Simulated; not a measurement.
# AgI6: a trial structure relaxed, part 2 of 3

The task: take a trial cell of AgI6 to zero force and stress.

DFT PBE, scalar-relativistic, plane waves, PAW. The steps go on from the part before.

### Step 3. Final relaxation

Contents of input.yaml:

```yaml
crystal:
  lattice:
    - [0.0, 5.35496826, 5.35496826]
    - [5.35496826, 0.0, 5.35496826]
    - [5.35496826, 5.35496826, 0.0]
  atoms:
    - { symbol: Ag, position: [0.0, 0.0, 0.0] }
    - { symbol: I, position: [0.5, 0.5, 0.0] }
    - { symbol: I, position: [0.5, 0.0, 0.5] }
    - { symbol: I, position: [0.0, 0.0, 0.5] }
    - { symbol: I, position: [0.0, 0.5, 0.0] }
    - { symbol: I, position: [0.0, 0.5, 0.5] }
    - { symbol: I, position: [0.5, 0.0, 0.0] }
basis:
  ecutwfc: 420
kpoints:
  mp_grid: { grid: [6, 6, 6] }
hamiltonian:
  xc: pbe
scf:
  occupations: { method: gaussian, width: 0.1 }
output:
  forces: true
  stress: true
  eigenvalues: true
relax:
  adjacent_minimum: "off"
  f_tol: 0.01
  max_steps: 80
  cell: { stress_tol: 0.05 }
```

Command:

```console
$ dft run input.yaml --threads 1 --pin off --max-ram 2048MiB --backend cpu --events-out ev --progress --plain --runs-dir out
```

What it wrote:

```text
Warning: RAYON_NUM_THREADS=1 ignored (pool sized by the plan → 1); use --threads N
Engine: dft, aarch64-unknown-linux-gnu
Pseudopotentials: kind: paw
Pseudopotential: Ag, paw, valence charge 19, recommended cutoff 420 eV (normal), Ag.paw
Pseudopotential: I, paw, valence charge 17, recommended cutoff 420 eV (normal), I.paw
Functional definition: PBE
  parameter kappa = 0.804
  parameter beta = 0.06672455060314922
  exchange = pbe_x(kappa = kappa, mu = beta*pi^2/3)
  correlation = pbe_c(beta = beta)
Crystal: 7 atoms, lattice volume = 307.115 Å³
Basis set: ecut = 420 eV, 5985 PW (Γ), exchange–correlation on 108×108×108 points (8 copies of the dense FFT grid, shifted against one another)
Bands: 73, of which v1, the nominal top of the filled ones, is band 61 counted from 1 (60 counted from 0)
Symmetry: 48 space group operations
Space group: Fm-3m (ITA 225), of the structure as read, at distance tolerance 6.7e-5 Å
k-points: 16 of 216
Non-local potential: Ag, projectors of the file, l = 0: 3, l = 1: 2, l = 2: 2, l = 3: 1
Non-local potential: I, projectors of the file, l = 0: 2, l = 1: 2, l = 2: 2, l = 3: 2
PAW form: soft (Blöchl's): semilocal exchange-correlation on the pseudo side does not see the compensation charge
PAW one-centre angular grid: Ag, 590 points (default); XC on 64 Gauss nodes
PAW one-centre angular grid: I, 590 points (default); XC on 64 Gauss nodes
Initial density: superposition of atomic densities (neutral atoms: chi_scale 0, normalization atom), corrected by the library's trained network
Initial wavefunctions: pseudopotential atomic-orbital guess
Functional: x = pbe(κ = 0.804, μ = 0.2195149727645171), c = pbe(β = 0.06672455060314922)
SCF iter   1: F=—  HF=-52664.429350 eV  |F-HF|=—  |Δ(HF+E_count)|=         —  Δρ=7.43e-4  dr2=2.03e-3  ethr=1.77e-3  ⟨swp⟩=8.8  Hψ=4707  notcnv=0  defer=38
preconditioner: auto → LDOS  [metal: Δε(μ)=0.009 eV  Ē_g=9.024 eV  σ=0.100 eV  W_gap=0.05  n_scr=58 (ndim 8)  ℏωp=15.4 eV  f_vac=0.121  D(μ)=21.02/eV (n_scr^D=228)  β→1.0]
SCF iter   2: F=—  HF=-52664.432162 eV  |F-HF|=—  |Δ(HF+E_count)|=   2.81e-3  Δρ=3.09e-4  dr2=2.53e-4  ethr=1.68e-6  ⟨swp⟩=3.6  Hψ=2580  notcnv=0  defer=54
SCF iter   3: F=—  HF=-52664.432176 eV  |F-HF|=—  |Δ(HF+E_count)|=   1.42e-5  Δρ=1.07e-4  dr2=3.34e-5  ethr=2.09e-7  ⟨swp⟩=2.0  Hψ=2060  notcnv=0  defer=54
SCF iter   4: F=—  HF=-52664.432139 eV  |F-HF|=—  |Δ(HF+E_count)|=   3.67e-5  Δρ=3.55e-5  dr2=3.86e-6  ethr=2.76e-8  ⟨swp⟩=2.0  Hψ=2020  notcnv=0  defer=54
SCF iter   5: F=—  HF=-52664.432139 eV  |F-HF|=—  |Δ(HF+E_count)|=   2.55e-7  Δρ=6.33e-6  dr2=2.63e-7  ethr=3.19e-9  ⟨swp⟩=2.0  Hψ=2080  notcnv=0  defer=54
SCF iter   6: F=-52664.432139 eV  HF=-52664.432139 eV  |F-HF|=7.97e-9  |Δ(HF+E_count)|=   4.86e-8  Δρ=2.93e-6  dr2=2.39e-8  ethr=8.26e-11  ⟨swp⟩=12.9  Hψ=5281  notcnv=0
SCF 1 converged in 6 iterations: F = -52664.432139 eV  dr2 = 2.39e-8
relax step   1: F+E_penalty+E_count = -52664.43213910 eV  Δ(F+E_penalty+E_count) = +0.000e0 eV  max|allowed force component| = 2.221e-28 eV/Å  Δτ_max = 0.0000 Å  P = -1.871 GPa  Ω = 307.115 Å³  (6 SCF iters, dr2 threshold 1.00e-7 eV, accepted)
Crystal: 7 atoms, lattice volume = 288.441 Å³
Basis set: ecut = 420 eV, 5673 PW (Γ), exchange–correlation on 108×108×108 points (8 copies of the dense FFT grid, shifted against one another)
Initial density: handed on by an earlier stage of this run
Initial wavefunctions: those handed on with the density
iter 1 solved again at ethr=2.70e-5 eV; its pass at ethr=3.10e-3 eV (dr2=3.27e-2 eV) is discarded
SCF iter   1: F=—  HF=-52664.626295 eV  |F-HF|=—  |Δ(HF+E_count)|=         —  Δρ=1.63e-3  dr2=3.12e-2  ethr=2.70e-5  ⟨swp⟩=2.4  Hψ=5051  notcnv=0  defer=1
preconditioner: auto → LDOS  [metal: Δε(μ)=0.020 eV  Ē_g=9.166 eV  σ=0.100 eV  W_gap=0.11  n_scr=58 (ndim 8)  ℏωp=15.9 eV  f_vac=0.108  D(μ)=19.12/eV (n_scr^D=180)  β→1.0]
SCF iter   2: F=—  HF=-52664.617246 eV  |F-HF|=—  |Δ(HF+E_count)|=   9.05e-3  Δρ=1.29e-3  dr2=4.15e-3  ethr=2.58e-5  ⟨swp⟩=2.1  Hψ=1749  notcnv=0
SCF iter   3: F=—  HF=-52664.616462 eV  |F-HF|=—  |Δ(HF+E_count)|=   7.84e-4  Δρ=7.38e-4  dr2=1.13e-3  ethr=3.43e-6  ⟨swp⟩=2.3  Hψ=2255  notcnv=0  defer=3
SCF iter   4: F=—  HF=-52664.616165 eV  |F-HF|=—  |Δ(HF+E_count)|=   2.97e-4  Δρ=1.77e-4  dr2=7.57e-5  ethr=9.33e-7  ⟨swp⟩=2.0  Hψ=1941  notcnv=0  defer=3
SCF iter   5: F=—  HF=-52664.616113 eV  |F-HF|=—  |Δ(HF+E_count)|=   5.19e-5  Δρ=4.01e-5  dr2=3.58e-6  ethr=6.25e-8  ⟨swp⟩=2.4  Hψ=2008  notcnv=0  defer=3
SCF iter   6: F=-52664.616113 eV  HF=-52664.616113 eV  |F-HF|=2.72e-8  |Δ(HF+E_count)|=   2.36e-7  Δρ=5.92e-6  dr2=7.76e-8  ethr=5.79e-10  ⟨swp⟩=13.4  Hψ=6062  notcnv=0
SCF 2 converged in 6 iterations: F = -52664.616113 eV  dr2 = 7.76e-8
relax step   2: F+E_penalty+E_count = -52664.61611307 eV  Δ(F+E_penalty+E_count) = -1.840e-1 eV  max|allowed force component| = 2.022e-28 eV/Å  Δτ_max = 0.0000 Å  P = -1.191 GPa  Ω = 288.441 Å³  energy of the carried Pulay correction = +2.270e-3 eV  (6 SCF iters, dr2 threshold 7.00e-7 eV, accepted)
Crystal: 7 atoms, lattice volume = 260.717 Å³
Basis set: ecut = 420 eV, 5029 PW (Γ), exchange–correlation on 108×108×108 points (8 copies of the dense FFT grid, shifted against one another)
iter 1 solved again at ethr=6.44e-5 eV; its pass at ethr=3.10e-3 eV (dr2=7.79e-2 eV) is discarded
SCF iter   1: F=—  HF=-52664.708884 eV  |F-HF|=—  |Δ(HF+E_count)|=         —  Δρ=2.63e-3  dr2=7.36e-2  ethr=6.44e-5  ⟨swp⟩=2.8  Hψ=5247  notcnv=0
preconditioner: auto → LDOS  [metal: Δε(μ)=0.025 eV  Ē_g=9.455 eV  σ=0.100 eV  W_gap=0.14  n_scr=58 (ndim 8)  ℏωp=16.7 eV  f_vac=0.093  D(μ)=16.34/eV (n_scr^D=168)  β→1.0]
SCF iter   2: F=—  HF=-52664.687403 eV  |F-HF|=—  |Δ(HF+E_count)|=   2.15e-2  Δρ=2.00e-3  dr2=8.60e-3  ethr=6.08e-5  ⟨swp⟩=2.9  Hψ=1740  notcnv=0
SCF iter   3: F=—  HF=-52664.685951 eV  |F-HF|=—  |Δ(HF+E_count)|=   1.45e-3  Δρ=1.23e-3  dr2=2.73e-3  ethr=7.11e-6  ⟨swp⟩=2.0  Hψ=2261  notcnv=0  defer=2
SCF iter   4: F=—  HF=-52664.685220 eV  |F-HF|=—  |Δ(HF+E_count)|=   7.31e-4  Δρ=3.51e-4  dr2=2.54e-4  ethr=2.26e-6  ⟨swp⟩=2.0  Hψ=1962  notcnv=0  defer=2
SCF iter   5: F=—  HF=-52664.685126 eV  |F-HF|=—  |Δ(HF+E_count)|=   9.35e-5  Δρ=7.79e-5  dr2=1.16e-5  ethr=2.10e-7  ⟨swp⟩=2.0  Hψ=2000  notcnv=0  defer=2
SCF iter   6: F=-52664.685125 eV  HF=-52664.685125 eV  |F-HF|=1.09e-7  |Δ(HF+E_count)|=   1.43e-6  Δρ=1.03e-5  dr2=1.84e-7  ethr=5.79e-10  ⟨swp⟩=11.3  Hψ=6506  notcnv=0
SCF 3 converged in 6 iterations: F = -52664.685125 eV  dr2 = 1.84e-7
relax step   3: F+E_penalty+E_count = -52664.68512458 eV  Δ(F+E_penalty+E_count) = -6.901e-2 eV  max|allowed force component| = 2.170e-28 eV/Å  Δτ_max = 0.0000 Å  P = +0.645 GPa  Ω = 260.717 Å³  energy of the carried Pulay correction = +5.918e-3 eV  (6 SCF iters, dr2 threshold 7.00e-7 eV, accepted)
Crystal: 7 atoms, lattice volume = 269.831 Å³
Basis set: ecut = 420 eV, 5209 PW (Γ), exchange–correlation on 108×108×108 points (8 copies of the dense FFT grid, shifted against one another)
iter 1 solved again at ethr=7.30e-6 eV; its pass at ethr=3.10e-3 eV (dr2=8.83e-3 eV) is discarded
SCF iter   1: F=—  HF=-52664.701377 eV  |F-HF|=—  |Δ(HF+E_count)|=         —  Δρ=8.65e-4  dr2=8.53e-3  ethr=7.30e-6  ⟨swp⟩=2.2  Hψ=4850  notcnv=0
preconditioner: auto → LDOS  [metal: Δε(μ)=0.007 eV  Ē_g=9.317 eV  σ=0.100 eV  W_gap=0.04  n_scr=58 (ndim 8)  ℏωp=16.5 eV  f_vac=0.098  D(μ)=17.37/eV (n_scr^D=168)  β→1.0]
SCF iter   2: F=—  HF=-52664.698710 eV  |F-HF|=—  |Δ(HF+E_count)|=   2.67e-3  Δρ=4.38e-4  dr2=4.14e-4  ethr=7.05e-6  ⟨swp⟩=2.0  Hψ=1420  notcnv=0
SCF iter   3: F=—  HF=-52664.698664 eV  |F-HF|=—  |Δ(HF+E_count)|=   4.54e-5  Δρ=4.18e-4  dr2=3.26e-4  ethr=3.42e-7  ⟨swp⟩=2.0  Hψ=2107  notcnv=0
SCF iter   4: F=—  HF=-52664.698562 eV  |F-HF|=—  |Δ(HF+E_count)|=   1.02e-4  Δρ=2.88e-5  dr2=2.85e-6  ethr=2.69e-7  ⟨swp⟩=2.0  Hψ=2048  notcnv=0
SCF iter   5: F=-52664.698564 eV  HF=-52664.698564 eV  |F-HF|=5.02e-8  |Δ(HF+E_count)|=   2.22e-6  Δρ=7.88e-6  dr2=1.33e-7  ethr=5.79e-10  ⟨swp⟩=11.2  Hψ=5814  notcnv=0
SCF 4 converged in 5 iterations: F = -52664.698564 eV  dr2 = 1.33e-7
relax step   4: F+E_penalty+E_count = -52664.69856442 eV  Δ(F+E_penalty+E_count) = -1.344e-2 eV  max|allowed force component| = 4.748e-29 eV/Å  Δτ_max = 0.0000 Å  P = -0.102 GPa  Ω = 269.831 Å³  energy of the carried Pulay correction = +4.680e-3 eV  (5 SCF iters, dr2 threshold 7.00e-7 eV, accepted)
Crystal: 7 atoms, lattice volume = 268.513 Å³
iter 1 solved again at ethr=2.71e-7 eV; its pass at ethr=3.10e-3 eV (dr2=3.28e-4 eV) is discarded
SCF iter   1: F=—  HF=-52664.699268 eV  |F-HF|=—  |Δ(HF+E_count)|=         —  Δρ=1.23e-4  dr2=1.68e-4  ethr=2.71e-7  ⟨swp⟩=2.8  Hψ=4429  notcnv=0
preconditioner: auto → LDOS  [metal: Δε(μ)=0.004 eV  Ē_g=9.341 eV  σ=0.100 eV  W_gap=0.02  n_scr=58 (ndim 8)  ℏωp=16.5 eV  f_vac=0.096  D(μ)=17.17/eV (n_scr^D=168)  β→1.0]
SCF iter   2: F=—  HF=-52664.699222 eV  |F-HF|=—  |Δ(HF+E_count)|=   4.60e-5  Δρ=6.74e-5  dr2=9.63e-6  ethr=1.39e-7  ⟨swp⟩=2.0  Hψ=1430  notcnv=0
SCF iter   3: F=—  HF=-52664.699180 eV  |F-HF|=—  |Δ(HF+E_count)|=   4.25e-5  Δρ=5.20e-5  dr2=5.03e-6  ethr=7.96e-9  ⟨swp⟩=2.1  Hψ=2111  notcnv=0
SCF iter   4: F=—  HF=-52664.699179 eV  |F-HF|=—  |Δ(HF+E_count)|=   1.32e-6  Δρ=1.83e-5  dr2=7.00e-7  ethr=4.16e-9  ⟨swp⟩=2.0  Hψ=1991  notcnv=0
SCF iter   5: F=—  HF=-52664.699178 eV  |F-HF|=—  |Δ(HF+E_count)|=   1.66e-7  Δρ=4.46e-6  dr2=3.95e-8  ethr=5.78e-10  ⟨swp⟩=2.0  Hψ=2060  notcnv=0
SCF iter   6: F=-52664.699178 eV  HF=-52664.699178 eV  |F-HF|=4.29e-10  |Δ(HF+E_count)|=   8.63e-9  Δρ=6.18e-7  dr2=6.65e-10  ethr=2.15e-11  ⟨swp⟩=8.4  Hψ=4756  notcnv=0
SCF 5 converged in 6 iterations: F = -52664.699178 eV  dr2 = 6.65e-10
relax step   5: F+E_penalty+E_count = -52664.69917836 eV  Δ(F+E_penalty+E_count) = -6.139e-4 eV  max|allowed force component| = 2.630e-29 eV/Å  Δτ_max = 0.0000 Å  P = -0.004 GPa  Ω = 268.513 Å³  energy of the carried Pulay correction = +4.856e-3 eV  (6 SCF iters, dr2 threshold 2.60e-8 eV, accepted)
Basis set: ecut = 420 eV, 5209 PW (Γ), exchange–correlation on 100×100×100 points (8 copies of the dense FFT grid, shifted against one another)
Initial wavefunctions: pseudopotential atomic-orbital guess (no wavefunctions were taken with the density)
iter 1 solved again at ethr=8.48e-8 eV; its pass at ethr=3.10e-3 eV (dr2=1.03e-4 eV) is discarded
SCF iter   1: F=—  HF=-52664.694200 eV  |F-HF|=—  |Δ(HF+E_count)|=         —  Δρ=1.49e-4  dr2=8.63e-6  ethr=8.48e-8  ⟨swp⟩=4.0  Hψ=7797  notcnv=0
preconditioner: auto → LDOS  [metal: Δε(μ)=0.005 eV  Ē_g=9.340 eV  σ=0.100 eV  W_gap=0.03  n_scr=58 (ndim 8)  ℏωp=16.5 eV  f_vac=0.098  D(μ)=17.18/eV (n_scr^D=168)  β→1.0]
SCF iter   2: F=—  HF=-52664.694143 eV  |F-HF|=—  |Δ(HF+E_count)|=   5.71e-5  Δρ=6.65e-5  dr2=8.01e-6  ethr=7.13e-9  ⟨swp⟩=2.0  Hψ=2134  notcnv=0
SCF iter   3: F=—  HF=-52664.694140 eV  |F-HF|=—  |Δ(HF+E_count)|=   3.07e-6  Δρ=1.82e-5  dr2=5.12e-7  ethr=6.62e-9  ⟨swp⟩=2.0  Hψ=2083  notcnv=0
SCF iter   4: F=—  HF=-52664.694139 eV  |F-HF|=—  |Δ(HF+E_count)|=   1.03e-7  Δρ=2.14e-6  dr2=5.61e-9  ethr=4.23e-10  ⟨swp⟩=2.0  Hψ=2048  notcnv=0
SCF iter   5: F=—  HF=-52664.694139 eV  |F-HF|=—  |Δ(HF+E_count)|=   2.24e-9  Δρ=4.03e-7  dr2=1.60e-10  ethr=4.64e-12  ⟨swp⟩=2.0  Hψ=2141  notcnv=0
SCF iter   6: F=-52664.694139 eV  HF=-52664.694139 eV  |F-HF|=7.28e-12  |Δ(HF+E_count)|=  6.98e-10  Δρ=8.83e-8  dr2=2.35e-11  ethr=1.00e-12  ⟨swp⟩=8.6  Hψ=4688  notcnv=0
SCF 6 converged in 6 iterations: F = -52664.694139 eV  dr2 = 2.35e-11
relax step   6: F+E_penalty+E_count = -52664.69413947 eV  Δ(F+E_penalty+E_count) = +5.039e-3 eV  max|allowed force component| = 2.990e-29 eV/Å  Δτ_max = 0.0000 Å  P = -0.007 GPa  Ω = 268.513 Å³  stress off target by 6.63e-3 GPa  SCF on the basis re-selected at this cell (its energy is not comparable with the rows above)  (6 SCF iters)
basis re-selected at this cell: Δ(F+E_penalty+E_count) = +5.039e-3 eV, ΔP = -0.003 GPa vs the last step (what re-selecting the basis moved, of the pressure what is left beyond the Pulay correction that the steps carried, after the strain that the cell walked since its last selection, with what the two solves' SCF thresholds leave and, on support functions, any second-order correction that the steps lacked; it is no measure of the basis error at this ecutwfc). The dense FFT grid was sized anew with the basis: this SCF ran on 50×50×50 points, the steps before it on 54×54×54, so part of this shift can come from that change (see relax.cell in the input reference). This SCF's stress stands 6.63e-3 GPa from its target on what of the cell is left free (relax.cell.stress_tol is 5.00e-2 GPa) and its largest allowed force component is 2.99e-29 eV/Å (relax.f_tol is 1.00e-2 eV/Å): within both
SCF converged after 6 iterations
Free energy (F): -52664.694139 eV
Harris-Foulkes:  -52664.694139 eV  (|F-HF|=7.28e-12)
Internal energy: -52664.608251 eV  (E = F + TS)
E sigma→0 (E₀):  -52664.651195 eV
Entropy (-TS):   -0.085888 eV (-12.270 meV/atom)
Fermi energy:    6.148070 eV
--- Per-component energies (eV) ---
  E_band       = -2693.052356
  E_kinetic    = 1655.989652
  E_local      = -15221.003291  (includes V_loc(G=0)·N_el)
  E_nonlocal   = -469.261275
  E_hartree    = 7617.381119
  E_xc         = -947.156300
  E_vxc        = -997.738072  (∫ρ·V_xc dr)
  E_paw        = -32791.298429  (= ΣΔE_a)
  E_vpaw       = -2895.802310  (= ΣTr[D̂ρ^β])
  E_aug_tail   = 0.000324  (compensation charges beyond the density's cutoff)
  E_ewald      = -12509.260050
  E_smearing   = -0.085888  (= −TS)
  E_closure    = 0.000000  (closes the sum)
  Σ components = -52664.694139   (vs F -52664.694139, Δ=0.00e0)
--- Forces (eV/Å), atoms counted from 1 ---
  atom   1  Ag    -0.00000000     0.00000000    -0.00000000
  atom   2  I      0.00000000    -0.00000000    -0.00000000
  atom   3  I      0.00000000    -0.00000000     0.00000000
  atom   4  I     -0.00000000    -0.00000000    -0.00000000
  atom   5  I      0.00000000     0.00000000     0.00000000
  atom   6  I      0.00000000    -0.00000000     0.00000000
  atom   7  I      0.00000000    -0.00000000    -0.00000000
  max |Σ_I F_I| component: 1.79e-29 eV/Å
--- Stress (GPa, compression-positive) ---
       -0.006631       0.000000       0.000000
        0.000000      -0.006631      -0.000000
        0.000000       0.000000      -0.006631
  P = ⅓ Tr σ = -0.0066 GPa (-0.066 kbar)
--- Band table (eV; the first three rows and the last of 16) ---
  k-point 0: bands = ["-84.6399", "-48.1696", "-48.1696", "-48.1696", "-38.6910", "-38.6888", "-38.6888", "-38.6888", "-38.6872", "-38.6872", "-38.6847", "-38.6847", "-38.6847", "-38.6800", "-38.6800", "-38.6800", "-38.6541", "-38.6541", "-38.6541", "-38.6493", "-38.6493", "-38.6493", "-38.6223", "-38.6223", "-38.6206", "-38.6206", "-38.6206", "-38.6191", "-38.6180", "-38.6177", "-38.6177", "-38.6177", "-38.6170", "-38.6170", "-7.0551", "-5.9135", "-5.9135", "-5.9135", "-5.3465", "-5.3465", "1.2847", "2.2708", "2.2708", "2.2708", "2.6135", "2.6135", "2.6135", "2.9213", "2.9213", "2.9213", "2.9257", "2.9257", "5.0359", "5.0359", "5.0359", "6.0040", "6.3525", "6.3525", "6.3525", "6.4333", "6.4333", "6.5713", "6.5713", "6.5713", "10.0350", "11.8273", "12.1760", "12.1760", "12.5538", "12.5538", "12.5538", "13.4737", "13.4737"]
  k-point 1: bands = ["-84.6399", "-48.1696", "-48.1696", "-48.1696", "-38.6909", "-38.6889", "-38.6886", "-38.6886", "-38.6873", "-38.6873", "-38.6847", "-38.6845", "-38.6845", "-38.6802", "-38.6802", "-38.6800", "-38.6541", "-38.6539", "-38.6539", "-38.6496", "-38.6496", "-38.6493", "-38.6222", "-38.6222", "-38.6207", "-38.6207", "-38.6205", "-38.6190", "-38.6182", "-38.6178", "-38.6176", "-38.6176", "-38.6170", "-38.6170", "-6.9926", "-6.0096", "-5.8818", "-5.8818", "-5.3924", "-5.3924", "1.4502", "2.1743", "2.3715", "2.3715", "2.6311", "2.7484", "2.7484", "2.9252", "2.9252", "2.9457", "2.9457", "2.9986", "4.9034", "4.9034", "5.1155", "5.6854", "6.1250", "6.1250", "6.3089", "6.3089", "6.4393", "6.4858", "6.4993", "6.4993", "10.2704", "12.1341", "12.3045", "12.3045", "12.3203", "12.7963", "12.7963", "13.2783", "13.5059"]
  k-point 2: bands = ["-84.6399", "-48.1697", "-48.1696", "-48.1696", "-38.6904", "-38.6893", "-38.6883", "-38.6883", "-38.6876", "-38.6876", "-38.6847", "-38.6839", "-38.6839", "-38.6808", "-38.6808", "-38.6799", "-38.6542", "-38.6533", "-38.6533", "-38.6501", "-38.6501", "-38.6494", "-38.6219", "-38.6219", "-38.6211", "-38.6211", "-38.6200", "-38.6187", "-38.6187", "-38.6180", "-38.6175", "-38.6175", "-38.6172", "-38.6172", "-6.8143", "-6.2529", "-5.7915", "-5.7915", "-5.5107", "-5.5107", "1.7185", "2.1049", "2.5625", "2.5625", "2.8001", "2.8952", "2.8952", "2.9809", "2.9809", "3.1276", "3.2241", "3.2241", "4.5874", "4.5874", "4.7101", "5.3288", "5.3288", "5.3415", "6.1132", "6.2952", "6.2952", "6.4401", "6.4401", "7.1889", "10.9300", "10.9913", "12.4844", "12.4844", "12.5006", "13.0484", "13.0484", "13.1467", "13.4088"]
  k-point 15: bands = ["-84.6399", "-48.1696", "-48.1696", "-48.1696", "-38.6896", "-38.6892", "-38.6886", "-38.6885", "-38.6879", "-38.6874", "-38.6849", "-38.6824", "-38.6823", "-38.6823", "-38.6823", "-38.6799", "-38.6542", "-38.6518", "-38.6518", "-38.6518", "-38.6517", "-38.6492", "-38.6221", "-38.6215", "-38.6209", "-38.6208", "-38.6201", "-38.6196", "-38.6183", "-38.6180", "-38.6177", "-38.6177", "-38.6173", "-38.6171", "-6.4867", "-6.2775", "-6.0050", "-5.9753", "-5.6563", "-5.4101", "2.1589", "2.4639", "2.4960", "2.6151", "2.6855", "2.8979", "3.0087", "3.2075", "3.3452", "3.4356", "3.8272", "4.0875", "4.1921", "4.2917", "4.4181", "4.4259", "4.4783", "5.0655", "5.3962", "5.7183", "5.9729", "6.1898", "6.2283", "8.2918", "10.4064", "11.3662", "11.9440", "12.5418", "12.7946", "13.2873", "13.6042", "13.8269", "14.0543"]
--- Relaxed structure (5 steps of the walk, 5 accepted, 1 SCFs on fresh bases) ---
  F+E_penalty+E_count = -52664.69413947 eV   max|allowed force component| = 2.990e-29 eV/Å   (the final SCF, on the basis selected at the relaxed cell)
  cell:  # Å, volume = 268.5133 Å³
    - [-1.0901309589911896e-33, 5.120494987851951, 5.120494987851951]
    - [5.120494987851951, -1.681472773745962e-33, 5.120494987851951]
    - [5.120494987851951, 5.120494987851951, -2.4939457645383507e-34]
  atoms:
    - { symbol: Ag, position: [1.1774351385650595e-35, -4.495661438793066e-36, -3.2325946527369924e-35] }
    - { symbol: I, position: [0.5, 0.5, 0.0] }
    - { symbol: I, position: [0.5, 0.0, 0.5] }
    - { symbol: I, position: [1.9529292776686997e-36, 1.9529292776686997e-36, 0.5] }
    - { symbol: I, position: [0.0, 0.5, 0.0] }
    - { symbol: I, position: [0.0, 0.5, 0.5] }
    - { symbol: I, position: [0.5, 0.0, 0.0] }
```

It took 2.4 min on 1 thread of Arm Neoverse V1, shared host; peak memory 0.68 GiB.

The steps of the relaxation:

| step | energy from step 1 (eV/cell) | largest force component (eV/Å) | pressure (GPa) | volume (Å³) |
| --- | --- | --- | --- | --- |
| 1 | 0.0000 | 0.0000 | -1.87 | 307.11 |
| 2 | -0.1840 | 0.0000 | -1.19 | 288.44 |
| 3 | -0.2530 | 0.0000 | 0.65 | 260.72 |
| 4 | -0.2664 | 0.0000 | -0.10 | 269.83 |
| 5 | -0.2670 | 0.0000 | 0.00 | 268.51 |
| 6 | -0.2620 | 0.0000 | -0.01 | 268.51 |

Step 1 is the start. Step 6 repeats the geometry before it on a plane-wave basis chosen anew for that cell, so its energy need not be comparable with the rows above.

Lengths and angles in the start's conventional setting:

|  | before | after | change |
| --- | --- | --- | --- |
| a (Å) | 10.710 | 10.241 | -4.4 % |
| b (Å) | 10.710 | 10.241 | -4.4 % |
| c (Å) | 10.710 | 10.241 | -4.4 % |
| volume (Å³/atom) | 43.87 | 38.36 | -12.6 % |
| shortest distance (Å) | 3.787 | 3.621 | -4.4 % |
| space group (0.01 Å) | Fm-3m | Fm-3m | same |

The run keeps the 48 symmetry operations of the start, so it could not have lowered the symmetry.

(Part 2 of 3 ends here.)
